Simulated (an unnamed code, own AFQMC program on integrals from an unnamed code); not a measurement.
**The aluminium atom (doublet): AFQMC on the coupled-cluster ladder, aug-cc-pVDZ**

How near does AFQMC come to the top of the ladder for the aluminium atom (doublet)?

Computed with the unnamed code, Gaussian basis, and an in-house AFQMC program on its integrals; all values are calculated. Level: aug-cc-pVDZ, frozen cores.

The runs, in order: Full CI; PBE (unrestricted); r2SCAN (unrestricted); PBE0 (unrestricted); CCSD(T) on UHF; B3LYP (unrestricted); wB97M-V (unrestricted); B2PLYP (unrestricted); Full CI; Full CI (quartet); Phaseless AFQMC, CISD trial on UHF; Phaseless AFQMC, single-determinant trial on UHF.

1 further run of the same task is left out (it didn't finish).

### 1 The atom

A free atom, in its lowest state of this spin that the program finds.

1 atom, charge 0, spin multiplicity 2.

### 2 Full CI

Input file in.yaml:

```yaml
crystal:
  periodic: [false, false, false]
  atoms:
    - {symbol: Al, position_ang: [0.000000, 0.000000, 0.000000]}
basis:
  gaussian: {orbitals: aug-cc-pVDZ}
magnetization: {spin_polarized: false, initial_magnetization: 1}
correlation: {method: fci, electrons: outside_noble_gas}
```

On the command line:

```bash
$ dft run in.yaml --threads 1 --pin off --events-out ev --progress --plain --max-ram 24576MiB --backend cuda --devices 0, --max-vram 18GiB
```

What it wrote:

```text
Functional definition: HF
  name "HF"
  cite "Fock, Z. Phys. 61, 126 (1930) doi:10.1007/BF01340294"
  parent pbe
  exchange = exact_x
  correlation = 0
217 factors; integrals over basis functions are off by at most 2.4e-8 eV
mean field evaluation 1: about -6581.2653 eV, gradient 2.4e0 eV
mean field evaluation 2: about -6581.2653 eV, gradient 2.4e0 eV
mean field evaluation 4: about -6581.6308 eV, gradient 5.7e-1 eV
mean field evaluation 8: about -6581.6321 eV, gradient 4.0e-3 eV
mean field evaluation 16: about -6576.1726 eV, gradient 4.3e-2 eV
mean field evaluation 32: about -6581.6321 eV, gradient 4.2e-6 eV
mean field evaluation 64: about -6581.6401 eV, gradient 4.5e-2 eV
mean field -6581.63214553 eV, -241.8705201576 hartree, gradient 1.8e-6 eV, S^2 0.750000; 7 other end points of the search recorded, 0 dependent functions left out
mean field evaluation 96: about -6574.1576 eV, gradient 9.2e0 eV
5 core orbitals not correlated: weight in the atoms' cores, before any rotation towards them, 1.000 or more for the frozen orbitals, at most 0.000 for the correlated occupied ones
reference -6581.63214553 eV, -241.8705201576 hartree; 2, 1 occupied and 20, 21 virtual orbitals, 217 factors
state -6583.06278853 eV, -241.9230953181 hartree
Total energy: -6583.06278853 eV, -241.9230953181 hartree
```

Run time: 3.2 s. Hardware: 1 × NVIDIA H100 80GB HBM3 with 1 thread of AMD EPYC 7R13 (Zen 3), shared host.

From the report: 660 determinants, symmetry B3u.

### 3 PBE (unrestricted)

Input file in.yaml:

```yaml
crystal:
  periodic: [false, false, false]
  atoms:
    - {symbol: Al, position_ang: [0.000000, 0.000000, 0.000000]}
basis:
  gaussian: {orbitals: aug-cc-pVDZ}
magnetization: {spin_polarized: true, initial_magnetization: 1}
hamiltonian: {xc: {name: PBE}}
output: {orbitals: {seedname: orbitals}}
```

On the command line:

```bash
$ dft run in.yaml --threads 1 --pin off --events-out ev --progress --plain --max-ram 8192MiB --backend cpu
```

What it wrote:

```text
Functional definition: PBE
  name "PBE"
  cite "Perdew, Burke & Ernzerhof, Phys. Rev. Lett. 77, 3865 (1996) doi:10.1103/PhysRevLett.77.3865"
  parent pbe
  parameter kappa = 0.804
  parameter beta = 0.06672455060314922
  exchange = pbe_x(kappa = kappa, mu = beta*pi^2/3)
  correlation = pbe_c(beta = beta)
232 factors; their error is unknown
mean field evaluation 1: about -6591.1675 eV, gradient 2.0e0 eV
mean field evaluation 2: about -6591.2415 eV, gradient 7.3e-1 eV
mean field evaluation 4: about -6591.2495 eV, gradient 1.7e-2 eV
mean field evaluation 8: about -6591.2316 eV, gradient 5.3e-5 eV
mean field evaluation 16: about -6591.2316 eV, gradient 1.8e-5 eV
mean field -6591.23162049 eV, -242.2232943557 hartree, gradient 5.3e-5 eV, S^2 0.754875; 2 other end points of the search recorded, 0 dependent functions left out
reference -6591.23167817 eV, -242.2232964755 hartree; 7, 6 occupied and 20, 21 virtual orbitals, 232 factors
Total energy: -6591.23167817 eV, -242.2232964755 hartree
```

Wall time 0.63 s (1 thread of AMD EPYC 7R13 (Zen 3), shared host).

From the report: ⟨S²⟩ of the determinant 0.755 (pure doublet: 0.75).

### 4 r2SCAN (unrestricted)

Edit in.yaml of step 3 so:

```diff
@@ -7,3 +7,2 @@
 magnetization: {spin_polarized: true, initial_magnetization: 1}
-hamiltonian: {xc: {name: PBE}}
-output: {orbitals: {seedname: orbitals}}
+hamiltonian: {xc: {name: r2SCAN}}
```

Same command.

What it wrote:

```text
Functional definition: r2SCAN
  name "r2SCAN"
  cite "Furness, Kaplan, Ning, Perdew & Sun, J. Phys. Chem. Lett. 11, 8208 (2020) doi:10.1021/acs.jpclett.0c02405"
  cite "Furness, Kaplan, Ning, Perdew & Sun, J. Phys. Chem. Lett. 11, 9248 (2020) doi:10.1021/acs.jpclett.0c03077"
  parent r2scan
  parameter k0 = 0.174
  parameter k1 = 0.065
  parameter a1 = 4.9479
  exchange = r2scan_x(k0 = k0, k1 = k1, a1 = a1)
  correlation = r2scan_c
232 factors; their error is unknown
mean field evaluation 1: about -6593.9987 eV, gradient 2.1e0 eV
mean field evaluation 2: about -6594.0848 eV, gradient 5.6e-1 eV
mean field evaluation 4: about -6594.0898 eV, gradient 1.6e-2 eV
mean field evaluation 8: about -6594.0725 eV, gradient 4.8e-4 eV
mean field evaluation 16: about -6594.0723 eV, gradient 8.5e-2 eV
mean field evaluation 32: about -6594.0725 eV, gradient 1.9e-5 eV
mean field -6594.07249951 eV, -242.3276947341 hartree, gradient 3.0e-5 eV, S^2 0.761251; 3 other end points of the search recorded, 0 dependent functions left out
reference -6594.07252538 eV, -242.3276956849 hartree; 7, 6 occupied and 20, 21 virtual orbitals, 232 factors
Total energy: -6594.07252538 eV, -242.3276956849 hartree
```

Wall time 1.6 s (1 thread of AMD EPYC 7R13 (Zen 3), shared host).

From the report: ⟨S²⟩ of the determinant 0.761 (pure doublet: 0.75).

### 5 PBE0 (unrestricted)

Edit in.yaml of step 4 so:

```diff
@@ -7,2 +7,3 @@
 magnetization: {spin_polarized: true, initial_magnetization: 1}
-hamiltonian: {xc: {name: r2SCAN}}
+hamiltonian: {xc: {name: PBE0}}
+output: {orbitals: {seedname: orbitals}}
```

Launched as before.

What it wrote:

```text
Functional definition: PBE0
  name "PBE0"
  cite "Adamo & Barone, J. Chem. Phys. 110, 6158 (1999) doi:10.1063/1.478522"
  cite "Perdew, Burke & Ernzerhof, Phys. Rev. Lett. 77, 3865 (1996) doi:10.1103/PhysRevLett.77.3865"
  parent pbe
  parameter a = 0.25
  parameter kappa = 0.804
  parameter beta = 0.06672455060314922
  exchange = (1 - a)*pbe_x(kappa = kappa, mu = beta*pi^2/3) + a*exact_x
  correlation = pbe_c(beta = beta)
235 factors; their error is unknown
mean field evaluation 1: about -6591.7651 eV, gradient 1.7e0 eV
mean field evaluation 2: about -6591.8201 eV, gradient 4.3e-1 eV
mean field evaluation 4: about -6591.8237 eV, gradient 1.0e-2 eV
mean field evaluation 8: about -6591.8672 eV, gradient 2.4e-4 eV
mean field evaluation 16: about -6591.8672 eV, gradient 5.6e-3 eV
mean field evaluation 32: about -6591.8678 eV, gradient 1.3e-1 eV
mean field -6591.86723657 eV, -242.2466528159 hartree, gradient 1.0e-5 eV, S^2 0.756667; 2 other end points of the search recorded, 0 dependent functions left out
reference -6591.86727837 eV, -242.2466543520 hartree; 7, 6 occupied and 20, 21 virtual orbitals, 235 factors
Total energy: -6591.86727837 eV, -242.2466543520 hartree
```

Wall time 0.73 s (1 thread of AMD EPYC 7R13 (Zen 3), shared host).

From the report: ⟨S²⟩ of the determinant 0.757 (pure doublet: 0.75).

### 6 CCSD(T) on UHF

Edit in.yaml of step 5 so:

```diff
@@ -7,3 +7,2 @@
 magnetization: {spin_polarized: true, initial_magnetization: 1}
-hamiltonian: {xc: {name: PBE0}}
-output: {orbitals: {seedname: orbitals}}
+correlation: {method: ccsd_t, electrons: outside_noble_gas, hamiltonian_folder: ham}
```

On the command line:

```bash
$ dft run in.yaml --threads 1 --pin off --events-out ev --progress --plain --max-ram 24576MiB --backend cuda --devices 0, --max-vram 18GiB
```

What it wrote:

```text
Functional definition: HF
  name "HF"
  cite "Fock, Z. Phys. 61, 126 (1930) doi:10.1007/BF01340294"
  parent pbe
  exchange = exact_x
  correlation = 0
143 factors; integrals over basis functions are off by at most 2.1e-4 eV
mean field evaluation 1: about -6581.4432 eV, gradient 2.7e0 eV
mean field evaluation 2: about -6581.4435 eV, gradient 2.7e0 eV
mean field evaluation 4: about -6581.7320 eV, gradient 2.1e-1 eV
mean field evaluation 8: about -6581.7311 eV, gradient 7.8e-7 eV
mean field evaluation 16: about -6581.7311 eV, gradient 2.4e-2 eV
mean field evaluation 32: about -6577.2324 eV, gradient 1.0e-5 eV
mean field evaluation 64: about -6577.7262 eV, gradient 3.2e0 eV
mean field evaluation 96: about -6581.7311 eV, gradient 1.0e-4 eV
mean field evaluation 128: about -6566.3438 eV, gradient 3.4e-1 eV
mean field evaluation 160: about -6567.6368 eV, gradient 1.9e-1 eV
mean field evaluation 192: about -6566.0608 eV, gradient 2.6e-2 eV
mean field evaluation 224: about -6577.8410 eV, gradient 2.3e-3 eV
mean field evaluation 256: about -6574.2005 eV, gradient 5.1e-3 eV
mean field evaluation 288: about -6573.9218 eV, gradient 4.2e-4 eV
mean field evaluation 320: about -6581.7352 eV, gradient 2.1e-1 eV
mean field -6581.73113905 eV, -241.8741581025 hartree, gradient 9.6e-6 eV, S^2 0.768324; 10 other end points of the search recorded, 0 dependent functions left out
determinant -6581.73113905 eV, -241.8741581025 hartree, with singles and doubles -6583.03521019 eV, -241.9220818331 hartree
determinant -6578.65108291 eV, -241.7609681270 hartree, with singles and doubles -6579.88317134 eV, -241.8062465417 hartree
determinant -6577.23240602 eV, -241.7088327129 hartree, with singles and doubles -6578.99545985 eV, -241.7736237464 hartree
5 core orbitals not correlated: weight in the atoms' cores, before any rotation towards them, 1.000 or more for the frozen orbitals, at most 0.000 for the correlated occupied ones
reference -6581.73113905 eV, -241.8741581025 hartree; 2, 1 occupied and 20, 21 virtual orbitals, 143 factors
second order -0.84351196 eV of doubles, -0.00000000 eV of singles
cycle   1  -1.29596043 eV  change   -9.7e-3 eV  update   1.1e-2
cycle   2  -1.29686485 eV  change   -9.0e-4 eV  update   4.3e-3
cycle   3  -1.29867254 eV  change   -1.8e-3 eV  update   1.3e-3
cycle   4  -1.29908237 eV  change   -4.1e-4 eV  update   2.8e-4
cycle   5  -1.29918591 eV  change   -1.0e-4 eV  update   8.4e-5
cycle   6  -1.29921412 eV  change   -2.8e-5 eV  update   2.4e-5
cycle   7  -1.29921888 eV  change   -4.8e-6 eV  update   6.0e-6
cycle   8  -1.29921870 eV  change    1.8e-7 eV  update   1.5e-6
perturbative correction -0.02138678 eV, -0.0007859496 hartree
Total energy: -6583.05174453 eV, -241.9226894588 hartree
```

Wall time 3.4 s (1 × NVIDIA H100 80GB HBM3 with 1 thread of AMD EPYC 7R13 (Zen 3), shared host).

From the report: ⟨S²⟩ of the determinant 0.768 (pure doublet: 0.75); correlation -1.3206 eV; T1 0.017; largest double amplitude 0.06.

This run also writes the integrals to the folder ham.

### 7 B3LYP (unrestricted)

Edit in.yaml of step 6 so:

```diff
@@ -7,2 +7,2 @@
 magnetization: {spin_polarized: true, initial_magnetization: 1}
-correlation: {method: ccsd_t, electrons: outside_noble_gas, hamiltonian_folder: ham}
+hamiltonian: {xc: {name: B3LYP}}
```

On the command line:

```bash
$ dft run in.yaml --threads 1 --pin off --events-out ev --progress --plain --max-ram 8192MiB --backend cpu
```

What it wrote:

```text
Functional definition: B3LYP
  name "B3LYP"
  cite "Stephens, Devlin, Chabalowski & Frisch, J. Phys. Chem. 98, 11623 (1994) doi:10.1021/j100096a001"
  cite "Becke, Phys. Rev. A 38, 3098 (1988) doi:10.1103/PhysRevA.38.3098"
  cite "Lee, Yang & Parr, Phys. Rev. B 37, 785 (1988) doi:10.1103/PhysRevB.37.785"
  cite "Vosko, Wilk & Nusair, Can. J. Phys. 58, 1200 (1980) doi:10.1139/p80-159"
  parameter a0 = 0.2
  parameter ax = 0.72
  parameter ac = 0.81
  exchange = (1 - a0 - ax)*slater_x + ax*b88_x + a0*exact_x
  correlation = (1 - ac)*vwn_rpa_c + ac*lyp_c
235 factors; their error is unknown
mean field evaluation 1: about -6595.5054 eV, gradient 1.7e0 eV
mean field evaluation 2: about -6595.5550 eV, gradient 4.4e-1 eV
mean field evaluation 4: about -6595.5580 eV, gradient 9.8e-3 eV
mean field evaluation 8: about -6595.5894 eV, gradient 1.5e-4 eV
mean field evaluation 16: about -6595.5894 eV, gradient 3.7e-4 eV
mean field -6595.58941823 eV, -242.3834404688 hartree, gradient 8.8e-6 eV, S^2 0.754472; 1 other end points of the search recorded, 0 dependent functions left out
reference -6595.58961590 eV, -242.3834477330 hartree; 7, 6 occupied and 20, 21 virtual orbitals, 235 factors
Total energy: -6595.58961590 eV, -242.3834477330 hartree
```

It took 0.55 s on 1 thread of AMD EPYC 7R13 (Zen 3), shared host.

From the report: ⟨S²⟩ of the determinant 0.754 (pure doublet: 0.75).

### 8 wB97M-V (unrestricted)

Edit in.yaml of step 7 so:

```diff
@@ -7,2 +7,3 @@
 magnetization: {spin_polarized: true, initial_magnetization: 1}
-hamiltonian: {xc: {name: B3LYP}}
+hamiltonian: {xc: {name: wB97M-V}}
+output: {orbitals: {seedname: orbitals}}
```

Same command.

What it wrote:

```text
Functional definition: wB97M-V
  name "wB97M-V"
  cite "Mardirossian & Head-Gordon, J. Chem. Phys. 144, 214110 (2016) doi:10.1063/1.4952647"
  cite "Becke, J. Chem. Phys. 107, 8554 (1997) doi:10.1063/1.475007"
  cite "Vydrov & Van Voorhis, J. Chem. Phys. 133, 244103 (2010) doi:10.1063/1.3521275"
  # Of w^i u^j: cxij and so on, Table III.
  parameter omega = 0.3/bohr
  parameter cx = 0.15
  parameter cx01 = 1.007
  parameter cx10 = 0.259
  parameter css00 = 0.443
  parameter css04 = -1.437
  parameter css10 = -4.535
  parameter css20 = -3.390
  parameter css43 = 4.278
  parameter cos00 = 1.000
  parameter cos10 = 1.358
  parameter cos20 = 2.924
  parameter cos21 = -8.812
  parameter cos60 = -1.390
  parameter cos61 = 9.142
  parameter b = 6.0
  parameter c = 0.01
  gx(w, u) = 1 - cx + cx01*u + cx10*w
  gss(w, u) = css00 + css04*u^4 + css10*w + css20*w^2 + css43*w^4*u^3
  gos(w, u) = cos00 + cos10*w + (cos20 + cos21*u)*w^2 + (cos60 + cos61*u)*w^6
  exchange = spin_sum(e_x_unif_sr(omega)*gx(b97_w, b97_u_x)) + cx*exact_x_sr(omega) + exact_x_lr(omega)
  correlation = spin_sum(e_c_pw_mod_same_spin*gss(b97_w, b97_u_same))
      + integral(e_c_pw_mod_opposite_spin*gos(b97_w_opposite, b97_u_opposite)) + vv10(b, c)
232 factors; their error is unknown
80 factors; integrals over basis functions are off by at most 7.4e-5 eV
mean field evaluation 1: about -6594.5276 eV, gradient 1.3e0 eV
mean field evaluation 2: about -6594.5723 eV, gradient 4.5e-1 eV
mean field evaluation 4: about -6594.5992 eV, gradient 8.4e-2 eV
mean field evaluation 8: about -6594.5996 eV, gradient 7.2e-4 eV
mean field -6594.59958203 eV, -242.3470646596 hartree, gradient 4.8e-5 eV, S^2 0.750967; 0 other end points of the search recorded, 0 dependent functions left out
reference -6594.59962762 eV, -242.3470663347 hartree; 7, 6 occupied and 20, 21 virtual orbitals, 232 factors
Total energy: -6594.59962762 eV, -242.3470663347 hartree
```

Wall time 1.3 s (1 thread of AMD EPYC 7R13 (Zen 3), shared host).

From the report: ⟨S²⟩ of the determinant 0.751 (pure doublet: 0.75).

### 9 B2PLYP (unrestricted)

Edit in.yaml of step 8 so:

```diff
@@ -7,3 +7,3 @@
 magnetization: {spin_polarized: true, initial_magnetization: 1}
-hamiltonian: {xc: {name: wB97M-V}}
-output: {orbitals: {seedname: orbitals}}
+hamiltonian: {xc: {name: B2PLYP}}
+correlation: {electrons: outside_noble_gas}
```

The command is unchanged.

What it wrote:

```text
Functional definition: B2PLYP
  name "B2PLYP"
  cite "Grimme, J. Chem. Phys. 124, 034108 (2006) doi:10.1063/1.2148954"
  cite "Becke, Phys. Rev. A 38, 3098 (1988) doi:10.1103/PhysRevA.38.3098"
  cite "Lee, Yang & Parr, Phys. Rev. B 37, 785 (1988) doi:10.1103/PhysRevB.37.785"
  parameter a = 0.53
  parameter c = 0.27
  exchange = (1 - a)*b88_x + a*exact_x
  correlation = (1 - c)*lyp_c + c*(mp2_os + mp2_ss)
143 factors; integrals over basis functions are off by at most 2.1e-4 eV
mean field evaluation 1: about -6591.4340 eV, gradient 1.8e0 eV
mean field evaluation 2: about -6591.4336 eV, gradient 1.8e0 eV
mean field evaluation 4: about -6591.5183 eV, gradient 6.7e-2 eV
mean field evaluation 8: about -6591.5182 eV, gradient 2.4e-3 eV
mean field -6591.51821506 eV, -242.2338265120 hartree, gradient 1.6e-6 eV, S^2 0.758313; 0 other end points of the search recorded, 0 dependent functions left out
5 core orbitals not correlated: weight in the atoms' cores, before any rotation towards them, 1.000 or more for the frozen orbitals, at most 0.000 for the correlated occupied ones
reference -6591.51833560 eV, -242.2338309416 hartree; 2, 1 occupied and 20, 21 virtual orbitals, 143 factors
second order -1.13674591 eV of doubles, -0.00000000 eV of singles
Total energy: -6591.82525699 eV, -242.2451100948 hartree
```

Wall time 0.43 s (1 thread of AMD EPYC 7R13 (Zen 3), shared host).

From the report: ⟨S²⟩ of the determinant 0.758 (pure doublet: 0.75).

### 10 Full CI

Input file in.yaml:

```yaml
hamiltonian:
  integrals:
    folder: ../ham
correlation: {method: fci}
```

On the command line:

```bash
$ dft run in.yaml --threads 1 --pin off --events-out ev --progress --plain --max-ram 24576MiB --backend cuda --devices 0, --max-vram 18GiB
```

What it wrote:

```text
Functional definition: HF
  name "HF"
  cite "Fock, Z. Phys. 61, 126 (1930) doi:10.1007/BF01340294"
  parent pbe
  exchange = exact_x
  correlation = 0
reference -6581.73113905 eV, -241.8741581025 hartree; 2, 1 occupied and 20, 21 virtual orbitals, 143 factors
state -6583.06287592 eV, -241.9230985297 hartree
Total energy: -6583.06287592 eV, -241.9230985297 hartree
```

Wall time 4.5 s (1 × NVIDIA H100 80GB HBM3 with 1 thread of AMD EPYC 7R13 (Zen 3), shared host).

From the report: 660 determinants.

### 11 Full CI (quartet)

Input file in.yaml:

```yaml
crystal:
  periodic: [false, false, false]
  atoms:
    - {symbol: Al, position_ang: [0.000000, 0.000000, 0.000000]}
basis:
  gaussian: {orbitals: aug-cc-pVDZ}
magnetization: {spin_polarized: false, initial_magnetization: 3}
correlation: {method: fci, electrons: outside_noble_gas}
```

The command is unchanged.

What it wrote:

```text
Functional definition: HF
  name "HF"
  cite "Fock, Z. Phys. 61, 126 (1930) doi:10.1007/BF01340294"
  parent pbe
  exchange = exact_x
  correlation = 0
217 factors; integrals over basis functions are off by at most 2.4e-8 eV
mean field evaluation 1: about -6577.3163 eV, gradient 7.6e0 eV
mean field evaluation 2: about -6577.3163 eV, gradient 7.6e0 eV
mean field evaluation 4: about -6579.3182 eV, gradient 3.1e-1 eV
mean field evaluation 8: about -6579.3126 eV, gradient 1.3e-3 eV
mean field evaluation 16: about -6575.2777 eV, gradient 3.3e-3 eV
mean field evaluation 32: about -6579.3126 eV, gradient 1.2e-6 eV
mean field evaluation 64: about -6579.3126 eV, gradient 2.8e-6 eV
mean field evaluation 96: about -6579.3126 eV, gradient 5.2e-3 eV
mean field -6579.31256250 eV, -241.7852770537 hartree, gradient 6.2e-6 eV, S^2 3.750000; 7 other end points of the search recorded, 0 dependent functions left out
5 core orbitals not correlated: weight in the atoms' cores, before any rotation towards them, 1.000 or more for the frozen orbitals, at most 0.000 for the correlated occupied ones
reference -6579.31256250 eV, -241.7852770537 hartree; 3, 0 occupied and 19, 22 virtual orbitals, 217 factors
state -6579.64704645 eV, -241.7975691120 hartree
Total energy: -6579.64704645 eV, -241.7975691120 hartree
```

Run time: 3.7 s. Hardware: 1 × NVIDIA H100 80GB HBM3 with 1 thread of AMD EPYC 7R13 (Zen 3), shared host.

From the report: 191 determinants, symmetry B2g.

(Continued in part 2 of 2.)
